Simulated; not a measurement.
**TaRu: response to strain**

Aim: deform TaRu (zz strain of +1 %) and compute stress, forces and field gradients with LAPW, PAW and all-electron datasets made for the crystal.

Computed with an electronic-structure code (DFT LDA, scalar-relativistic, unless a step's input says otherwise).

## 1. Starting point

Symmetry: P4/mmm, No. 123, tetragonal system. Conventional cell: a = 3.053 Å, b = 3.053 Å, c = 3.389 Å, α = 90.00°, β = 90.00°, γ = 90.00°. Around Ta (site symmetry 4/mmm) lie 8 Ru at 2.74 Å and 4 Ta at 3.05 Å. Ru (site symmetry 4/mmm) has 8 Ta at 2.74 Å and 4 Ru at 3.05 Å as nearest neighbours.

Structure file:

```xyz
2
Lattice="3.0530 0.0000 0.0000 0.0000 3.0530 0.0000 0.0000 0.0000 3.3890" Properties=species:S:1:pos:R:3 pbc="T T T"
Ta    1.5265    1.5265    1.6945
Ru    0.0000    0.0000    0.0000
```

Atoms are numbered in the order of the input: Ta1, Ru2.

## 2. After the deformation

Space group P4/mmm before, P4/mmm after.

## 3. Full-potential LAPW

Input file input.yaml:

```yaml
crystal:
  lattice:
    - [3.053, 0.0, 0.0]
    - [0.0, 3.053, 0.0]
    - [0.0, 0.0, 3.42289]
  atoms:
    - { symbol: Ta, position: [0.5, 0.5, 0.5] }
    - { symbol: Ru, position: [0.0, 0.0, 0.0] }
kpoints:
  mp_grid: { grid: [11, 11, 10] }
  band_path:
    path:
      - [0.0, 0.0, 0.0]
      - [0.0, 0.5, 0.0]
      - [0.5, 0.5, 0.0]
      - [0.0, 0.0, 0.0]
      - [0.0, 0.0, 0.5]
      - [0.0, 0.5, 0.5]
      - [0.5, 0.5, 0.5]
      - [0.0, 0.0, 0.5]
      - [0.0, 0.5, 0.0]
    npoints: 5
scf:
  occupations: { method: fermi_dirac, width: 0.05 }
hamiltonian:
  xc: lda
  pseudopotentials: { kind: all_electron, lapw: { basis_error: 0.0005 } }
output:
  forces: true
  stress: true
  eigenvalues: true
```

Command:

```sh
$ dft run input.yaml --threads 1 --pin off --max-ram 3072MiB --backend cpu --events-out ev --progress --plain --runs-dir out
```

Output:

```text
LAPW: plane waves up to 8.762 Å⁻¹, error target 5.0e-4 eV per atom; small_component_spin mean_spin; Ru in spheres of 1.343 Å, 32 of its electrons in bands, Dirac shells []; Ta in spheres of 1.412 Å, 43 of its electrons in bands, Dirac shells []
Engine: dft
Pseudopotentials: kind: all_electron
Pseudopotential: Ta, LAPW, valence charge 43, Koelling and Harmon's equation, gaussian nucleus
Pseudopotential: Ru, LAPW, valence charge 32, Koelling and Harmon's equation, gaussian nucleus
Functional definition: SPW92
  exchange = slater_x
  correlation = pw_c
Crystal: 2 atoms, lattice volume = 31.904 Å³
Basis set: ecut = 292.51860380798684 eV, 381 PW (Γ), exchange–correlation at level 2
Bands: 45, of which v1, the nominal top of the filled ones, is band 38 counted from 1 (37 counted from 0)
Symmetry: 16 space group operations
Space group: P4/mmm (ITA 123), of the structure as read, at distance tolerance 3.2e-5 Å
k-points: 126 of 1210
Non-local potential: Ta, projectors of the file, none
Non-local potential: Ru, projectors of the file, none
Initial density: superposition of atomic densities (chi_scale 0.1, normalization cell, long waves kept (reshape's long-wave potential 0.00 eV rms))
Initial wavefunctions: plane waves of lowest kinetic energy (no species holds an atomic orbital)
Functional: x = slater, c = lda
iter 1 solved again at ethr=1.24e-3 eV; its pass at ethr=1.00e-1 eV (dr2=9.28e-1 eV) is discarded
SCF iter   1: F=—  HF=-547496.073480 eV  |F-HF|=—  |Δ(HF+E_count)|=         —  Δρ=5.35e-2  dr2=9.29e-1  ethr=1.24e-3  ⟨swp⟩=2.1  Hψ=33884  notcnv=0
preconditioner: auto → Kerker (q_TF=auto, 3.146 Å⁻¹)  [metal: Δε(μ)=0.033 eV  Ē_g=20.968 eV  σ=0.050 eV  W_gap=0.16  n_scr=18 (ndim 8)  ℏωp=37.8 eV  f_vac=0.000  D(μ)=2.35/eV (n_scr^D=26)]
SCF iter   2: F=—  HF=-547496.334235 eV  |F-HF|=—  |Δ(HF+E_count)|=   2.61e-1  Δρ=7.67e-2  dr2=3.63e0  ethr=1.24e-3  ⟨swp⟩=2.4  Hψ=16952  notcnv=0  recentre
SCF iter   3: F=—  HF=-547495.192843 eV  |F-HF|=—  |Δ(HF+E_count)|=    1.14e0  Δρ=2.17e-2  dr2=9.32e-2  ethr=1.24e-3  ⟨swp⟩=2.0  Hψ=15624  notcnv=0
SCF iter   4: F=—  HF=-547495.075136 eV  |F-HF|=—  |Δ(HF+E_count)|=         —  Δρ=8.57e-3  dr2=3.65e-2  ethr=1.24e-4  ⟨swp⟩=2.0  Hψ=17622  notcnv=0
the basis was enlarged: its passes take 602.2 KiB over the memory plan, 1 of 1 planned eigensolver slots
SCF iter   5: F=—  HF=-547495.068240 eV  |F-HF|=—  |Δ(HF+E_count)|=   6.90e-3  Δρ=5.17e-3  dr2=9.03e-3  ethr=4.86e-5  ⟨swp⟩=2.0  Hψ=16522  notcnv=0
SCF iter   6: F=—  HF=-547495.070603 eV  |F-HF|=—  |Δ(HF+E_count)|=   2.36e-3  Δρ=3.03e-3  dr2=3.40e-3  ethr=1.20e-5  ⟨swp⟩=2.0  Hψ=16771  notcnv=0
SCF iter   7: F=—  HF=-547495.069074 eV  |F-HF|=—  |Δ(HF+E_count)|=   1.53e-3  Δρ=1.59e-3  dr2=1.30e-3  ethr=4.54e-6  ⟨swp⟩=2.0  Hψ=16761  notcnv=0
iter 8 solved again at ethr=3.92e-8 eV; its pass at ethr=1.73e-6 eV (dr2=2.94e-5 eV) is discarded
SCF iter   8: F=—  HF=-547495.068676 eV  |F-HF|=—  |Δ(HF+E_count)|=   3.98e-4  Δρ=4.35e-4  dr2=2.94e-5  ethr=3.92e-8  ⟨swp⟩=2.0  Hψ=28376  notcnv=0
SCF iter   9: F=—  HF=-547495.068644 eV  |F-HF|=—  |Δ(HF+E_count)|=   3.15e-5  Δρ=1.60e-4  dr2=5.38e-6  ethr=3.92e-8  ⟨swp⟩=2.0  Hψ=16771  notcnv=0
SCF iter  10: F=—  HF=-547495.068646 eV  |F-HF|=—  |Δ(HF+E_count)|=   1.53e-6  Δρ=1.02e-4  dr2=6.42e-6  ethr=7.17e-9  ⟨swp⟩=2.0  Hψ=16771  notcnv=0  recentre
SCF iter  11: F=—  HF=-547495.068644 eV  |F-HF|=—  |Δ(HF+E_count)|=   1.59e-6  Δρ=2.18e-5  dr2=2.33e-7  ethr=7.17e-9  ⟨swp⟩=2.0  Hψ=16771  notcnv=0
SCF iter  12: F=-547495.068644 eV  HF=-547495.068644 eV  |F-HF|=4.58e-8  |Δ(HF+E_count)|=   1.25e-8  Δρ=8.65e-6  dr2=4.24e-8  ethr=3.10e-10  ⟨swp⟩=2.0  Hψ=16771  notcnv=0
SCF 1 converged in 12 iterations: F = -547495.068644 eV  dr2 = 4.24e-8
NSCF: frozen V_eff on 41 k-points
SCF converged after 12 iterations
Free energy (F): -547495.068644 eV
Harris-Foulkes:  -547495.068644 eV  (|F-HF|=4.58e-8)
Internal energy: -547495.049523 eV  (E = F + TS)
E sigma→0 (E₀):  -547495.059084 eV
Entropy (-TS):   -0.019121 eV (-9.560 meV/atom)
Fermi energy:    25.250954 eV
--- Per-component energies (eV) ---
  E_band       = -9072.704998
  E_kinetic    = 601575.819046
  E_xc         = -11890.925808
  E_electrostatic = -1137179.942761  (all electrons and nuclei)
  E_smearing   = -0.019121  (= −TS)
  E_closure    = 0.000000  (closes the sum)
  E_atoms      = -547473.053281  (free atoms, spherical and without spin; not in F)
  Σ components = -547495.068644   (vs F -547495.068644, Δ=0.00e0)
  Basis errors (estimates in eV, not in F): energy 1.2e-4 per atom: plane waves 1.0e-4 (5.4e-5 summed), levels above the bands 5.4e-90, relativity 6.5e-9, radial functions 1.6e-5, core shells 3.3e-8; eigenvalues (radial functions only) 1.7e-6; not estimated: angular momenta, meshes, grids; target (lapw.basis_error) 5.0e-4; muffin-tin radii Ru 1.343 Å, Ta 1.412 Å
--- Forces (eV/Å), atoms counted from 1 ---
  atom   1  Ta    -0.00000000     0.00000000     0.00000000
  atom   2  Ru    -0.00000000     0.00000000     0.00000000
  max |Σ_I F_I| component: 2.52e-29 eV/Å
--- Stress (GPa, compression-positive) ---
      -12.715424       0.000000       0.000000
        0.000000     -12.715424       0.000000
        0.000000       0.000000     -12.319725
  P = ⅓ Tr σ = -12.5835 GPa (-125.835 kbar)
--- Band table (eV; the first three rows and the last of 126) ---
  k-point 0: bands = ["-417.8036", "-417.7884", "-417.7884", "-369.5625", "-369.5610", "-369.5610", "-244.5675", "-244.5669", "-244.5385", "-244.5385", "-244.5153", "-191.6579", "-191.6461", "-191.6455", "-191.6368", "-191.6368", "-47.4407", "-43.0842", "-17.5022", "-17.4550", "-17.4550", "-9.5165", "-9.3691", "-9.3691", "5.0491", "5.0535", "5.0535", "5.0619", "5.0678", "5.0678", "5.0724", "16.6946", "19.5233", "19.7562", "22.9605", "22.9605", "23.8769", "25.6379", "27.0640", "29.5345", "29.6640", "29.6640", "31.5836", "34.6282", "34.6282"]
  k-point 1: bands = ["-417.8036", "-417.7884", "-417.7884", "-369.5625", "-369.5610", "-369.5610", "-244.5675", "-244.5669", "-244.5385", "-244.5385", "-244.5153", "-191.6579", "-191.6461", "-191.6455", "-191.6368", "-191.6368", "-47.4402", "-43.0842", "-17.5049", "-17.4539", "-17.4539", "-9.5341", "-9.3702", "-9.3702", "5.0480", "5.0536", "5.0536", "5.0615", "5.0679", "5.0679", "5.0722", "16.8840", "19.6506", "19.8497", "22.9937", "22.9937", "23.9284", "25.4173", "27.0250", "29.1546", "29.1546", "29.4252", "31.0332", "35.3471", "35.3471"]
  k-point 2: bands = ["-417.8036", "-417.7884", "-417.7884", "-369.5625", "-369.5610", "-369.5610", "-244.5675", "-244.5669", "-244.5385", "-244.5385", "-244.5153", "-191.6579", "-191.6461", "-191.6455", "-191.6368", "-191.6368", "-47.4391", "-43.0841", "-17.5119", "-17.4512", "-17.4512", "-9.5800", "-9.3731", "-9.3731", "5.0453", "5.0541", "5.0541", "5.0605", "5.0684", "5.0684", "5.0716", "17.4286", "19.9907", "20.1254", "23.0956", "23.0956", "24.0717", "24.8286", "26.8398", "28.1373", "28.1373", "29.1344", "29.8530", "36.9829", "36.9829"]
  k-point 125: bands = ["-417.8036", "-417.7884", "-417.7884", "-369.5625", "-369.5610", "-369.5610", "-244.5675", "-244.5669", "-244.5385", "-244.5385", "-244.5153", "-191.6579", "-191.6461", "-191.6455", "-191.6368", "-191.6368", "-47.4130", "-43.0403", "-17.5872", "-17.5862", "-17.5040", "-9.7689", "-9.7670", "-9.6059", "5.0474", "5.0474", "5.0526", "5.0615", "5.0645", "5.0646", "5.0831", "21.4946", "21.7433", "21.9529", "22.2965", "22.7214", "22.7392", "24.9057", "25.6722", "28.8017", "30.1193", "32.9011", "33.2231", "35.1349", "35.1931"]
```

Wall time 69 s (1 thread of Intel Xeon Platinum 8488C (Sapphire Rapids), shared host); peak memory 0.78 GiB.

In short: pressure -12.58 GPa; no gap.

## 4. PAW with frozen cores

Input file input.yaml:

```yaml
crystal:
  lattice:
    - [3.053, 0.0, 0.0]
    - [0.0, 3.053, 0.0]
    - [0.0, 0.0, 3.42289]
  atoms:
    - { symbol: Ta, position: [0.5, 0.5, 0.5] }
    - { symbol: Ru, position: [0.0, 0.0, 0.0] }
kpoints:
  mp_grid: { grid: [11, 11, 10] }
scf:
  occupations: { method: fermi_dirac, width: 0.05 }
hamiltonian:
  xc: lda
  pseudopotentials: { kind: paw }
output:
  forces: true
  stress: true
  eigenvalues: true
  efg: { contact_densities: true }
  write_density: true
  write_potential: true
  elf: true
  volumetric_format: npy
```

Command:

```sh
$ dft run input.yaml --threads 1 --pin off --max-ram 3072MiB --backend cpu --events-out ev --progress --plain --runs-dir out
```

Output:

```text
Ru, Ta: output.efg is read without spin–orbit coupling, which moves field gradients at and beside such atoms by some per cent and up to a factor of two; PAW files take it under magnetization.noncollinear and magnetization.spin_orbit
[... 1 set-up line as earlier in the session ...]
Pseudopotentials: kind: paw
Pseudopotential: Ta, paw, valence charge 13, recommended cutoff 420 eV (normal)
Pseudopotential: Ru, paw, valence charge 16, recommended cutoff 420 eV (normal)
[... 3 set-up lines as earlier in the session ...]
Crystal: 2 atoms, lattice volume = 31.904 Å³
Basis set: ecut = 420 eV, 643 PW (Γ)
Bands: 19, of which v1, the nominal top of the filled ones, is band 15 counted from 1 (14 counted from 0)
[... 2 set-up lines as earlier in the session ...]
k-points: 126 of 1210
Non-local potential: Ta, projectors of the file, l = 0: 3, l = 1: 2, l = 2: 2, l = 3: 1
Non-local potential: Ru, projectors of the file, l = 0: 3, l = 1: 2, l = 2: 2, l = 3: 1
PAW form: soft (Blöchl's): semilocal exchange-correlation on the pseudo side does not see the compensation charge
PAW frozen core: Ta, regenerated for the run's functional, and the local potential with it (the file was generated under x = pbe(κ = 0.804, μ = 0.2195149727645171), c = pbe(β = 0.06672455060314922))
PAW frozen core: Ru, regenerated for the run's functional, and the local potential with it (the file was generated under x = pbe(κ = 0.804, μ = 0.2195149727645171), c = pbe(β = 0.06672455060314922))
PAW one-centre angular grid: Ta, 590 points (default); XC on 64 Gauss nodes
PAW one-centre angular grid: Ru, 590 points (default); XC on 64 Gauss nodes
Initial density: superposition of atomic densities (neutral atoms: chi_scale 0, normalization atom), corrected by the library's trained network
Initial wavefunctions: pseudopotential atomic-orbital guess
[... 1 set-up line as earlier in the session ...]
SCF iter   1: F=—  HF=-15441.404219 eV  |F-HF|=—  |Δ(HF+E_count)|=         —  Δρ=9.76e-3  dr2=3.68e-2  ethr=1.77e-3  ⟨swp⟩=5.5  Hψ=10153  notcnv=0
preconditioner: auto → none  [metal: Δε(μ)=0.009 eV  Ē_g=5.445 eV  σ=0.050 eV  W_gap=0.05  n_scr=6 (ndim 8)  ℏωp=23.7 eV  f_vac=0.000  D(μ)=2.51/eV (n_scr^D=28)  sad-step TF]
SCF iter   2: F=—  HF=-15441.403251 eV  |F-HF|=—  |Δ(HF+E_count)|=   9.68e-4  Δρ=6.21e-3  dr2=1.77e-2  ethr=1.27e-4  ⟨swp⟩=1.3  Hψ=3513  notcnv=0
SCF iter   3: F=—  HF=-15441.401426 eV  |F-HF|=—  |Δ(HF+E_count)|=   1.82e-3  Δρ=1.27e-3  dr2=5.59e-4  ethr=6.11e-5  ⟨swp⟩=1.2  Hψ=2426  notcnv=0
SCF iter   4: F=—  HF=-15441.401336 eV  |F-HF|=—  |Δ(HF+E_count)|=   9.05e-5  Δρ=3.30e-4  dr2=1.08e-5  ethr=1.93e-6  ⟨swp⟩=2.1  Hψ=4077  notcnv=0
SCF iter   5: F=—  HF=-15441.401339 eV  |F-HF|=—  |Δ(HF+E_count)|=   2.82e-6  Δρ=2.63e-5  dr2=2.13e-7  ethr=3.72e-8  ⟨swp⟩=2.0  Hψ=4142  notcnv=0
SCF iter   6: F=-15441.401339 eV  HF=-15441.401339 eV  |F-HF|=1.90e-8  |Δ(HF+E_count)|=   3.33e-8  Δρ=9.04e-6  dr2=2.48e-8  ethr=3.45e-10  ⟨swp⟩=9.2  Hψ=15278  notcnv=0
SCF 1 converged in 6 iterations: F = -15441.401339 eV  dr2 = 2.48e-8
SCF converged after 6 iterations
Free energy (F): -15441.401339 eV
Harris-Foulkes:  -15441.401339 eV  (|F-HF|=1.90e-8)
Internal energy: -15441.382240 eV  (E = F + TS)
E sigma→0 (E₀):  -15441.391789 eV
Entropy (-TS):   -0.019099 eV (-9.549 meV/atom)
Fermi energy:    20.810525 eV
--- Per-component energies (eV) ---
  E_band       = -186.453686
  E_kinetic    = 879.700390
  E_local      = -1950.937813  (includes V_loc(G=0)·N_el)
  E_nonlocal   = 368.361203
  E_hartree    = 650.896790
  E_xc         = -406.138511
  E_vxc        = -442.677074  (∫ρ·V_xc dr)
  E_paw        = -11490.072779  (= ΣΔE_a)
  E_vpaw       = -342.695567  (= ΣTr[D̂ρ^β])
  E_aug_tail   = -0.000071  (compensation charges beyond the density's cutoff)
  E_ewald      = -3494.022037
  E_core_change = 0.830588  (= ΣΔE_core)
  E_smearing   = -0.019099  (= −TS)
  E_closure    = -0.000000  (closes the sum)
  Σ components = -15441.401339   (vs F -15441.401339, Δ=0.00e0)
--- Forces (eV/Å), atoms counted from 1 ---
  atom   1  Ta     0.00000000    -0.00000000     0.00000000
  atom   2  Ru     0.00000000     0.00000000     0.00000000
  max |Σ_I F_I| component: 1.58e-29 eV/Å
--- Stress (GPa, compression-positive) ---
      -12.838350       0.000000       0.000000
        0.000000     -12.838350       0.000000
        0.000000       0.000000     -12.482706
  P = ⅓ Tr σ = -12.7198 GPa (-127.198 kbar)
--- PAW observables at the nuclei: V_zz in 10²¹ V/m², potentials from the cell's mean, atoms counted from 1 ---
  atom   1  Ta V_zz =    +1.854671   η = 0.0000   by run symmetry: allowed
            electrostatic potential = -14501.203309 V   contact ρ = 8123784.171215 e/Å³
  atom   2  Ru V_zz =    +1.814988   η = 0.0000   by run symmetry: allowed
            electrostatic potential = -6805.303105 V   contact ρ = 716486.720711 e/Å³
--- Band table (eV; the first three rows and the last of 126) ---
  k-point 0: bands = ["-51.9073", "-47.5297", "-21.9617", "-21.9149", "-21.9149", "-13.9562", "-13.8076", "-13.8076", "12.2561", "15.0842", "15.3172", "18.5214", "18.5214", "19.4376", "21.1968", "22.6222", "25.0929", "25.2219", "25.2219"]
  k-point 1: bands = ["-51.9069", "-47.5296", "-21.9645", "-21.9139", "-21.9139", "-13.9738", "-13.8087", "-13.8087", "12.4452", "15.2114", "15.4106", "18.5545", "18.5545", "19.4890", "20.9764", "22.5832", "24.7137", "24.7137", "24.9839"]
  k-point 2: bands = ["-51.9057", "-47.5295", "-21.9716", "-21.9113", "-21.9113", "-14.0196", "-13.8115", "-13.8115", "12.9892", "15.5510", "15.6858", "18.6560", "18.6560", "19.6319", "20.3882", "22.3980", "23.6977", "23.6977", "24.6941"]
  k-point 125: bands = ["-51.8794", "-47.4856", "-22.0473", "-22.0464", "-21.9642", "-14.2070", "-14.2052", "-14.0453", "17.0544", "17.3027", "17.5116", "17.8560", "18.2820", "18.2996", "20.4644", "21.2302", "24.3623", "25.6792", "28.4660"]
```

Wall time 7 s (1 thread of Intel Xeon Platinum 8488C (Sapphire Rapids), shared host); peak memory 0.48 GiB.

In short: pressure -12.72 GPa; no gap; Vzz Ta1 1.85 (η = 0.00), Ru2 1.81 (η = 0.00) (10²¹ V/m²).

Density in a lattice plane of the grid's cell (edges 3.05 and 3.42 Å, at 0.000 of the third edge), which holds Ru.

Values in e/Å³, 12 rows by 10 columns:
```
 9.02  7.42  3.42  0.84  0.34  0.27  0.34  0.84  3.42  7.42
 5.06  3.83  1.62  0.55  0.31  0.26  0.31  0.55  1.62  3.83
 1.52  1.17  0.64  0.38  0.28  0.26  0.28  0.38  0.64  1.17
 0.41  0.38  0.33  0.28  0.26  0.25  0.26  0.28  0.33  0.38
 0.25  0.25  0.25  0.25  0.25  0.25  0.25  0.25  0.25  0.25
 0.20  0.21  0.22  0.23  0.24  0.25  0.24  0.23  0.22  0.21
 0.25  0.25  0.25  0.25  0.25  0.25  0.25  0.25  0.25  0.25
 0.41  0.38  0.33  0.28  0.26  0.25  0.26  0.28  0.33  0.38
 1.52  1.17  0.64  0.38  0.28  0.26  0.28  0.38  0.64  1.17
 5.06  3.83  1.62  0.55  0.31  0.26  0.31  0.55  1.62  3.83
 9.02  7.42  3.42  0.84  0.34  0.27  0.34  0.84  3.42  7.42
10.12  8.80  4.34  1.02  0.35  0.27  0.35  1.02  4.34  8.80
```
Columns run along the first of these edges and rows up along the second, over one cell in 10 and 12 even steps from the bottom left corner. Atoms in the plane (fractional): Ru at (0.00, 0.00).

ELF in the same plane.

Ten even steps from ' ' (0.14) to '@' (0.66):
```
--++##@@@@##==....::--==--::....==##@@@@##++
##%%@@@@@@**--....::======::....--**@@@@@@%%
@@@@@@@@##==::..::--==++==--::..::==##@@@@@@
######**++--::::--==++**++==--::::--++**####
======----::----==++******++==----::----====
::::::::::----==++++++**++++++==----::::::::
......::--====++++++++++++++++++====--::....
::::::--==============================--::::
------============----------============----
------==========--------------==========----
------============----------============----
::::::--==============================--::::
......::--====++++++++++++++++++====--::....
::::::::::----==++++++**++++++==----::::::::
======----::----==++******++==----::----====
######**++--::::--==++**++==--::::--++**####
@@@@@@@@##==::..::--==++==--::..::==##@@@@@@
##%%@@@@@@**--....::======::....--**@@@@@@%%
--++##@@@@##==....::--==--::....==##@@@@##++
  ::**@@@@##==..  ..--==--..  ..==##@@@@**::
```
Columns run along the first of these edges and rows up along the second, over one cell in 22 and 20 even steps from the bottom left corner. Atoms in the plane (fractional): Ru at (0.00, 0.00).

Both are smooth fields of the valence electrons: close to the nuclei they are not physical.

The highest ELF values outside the cores: 0.47 between the atoms, 1.7 Å from Ta.

[end of part 1 of 2]
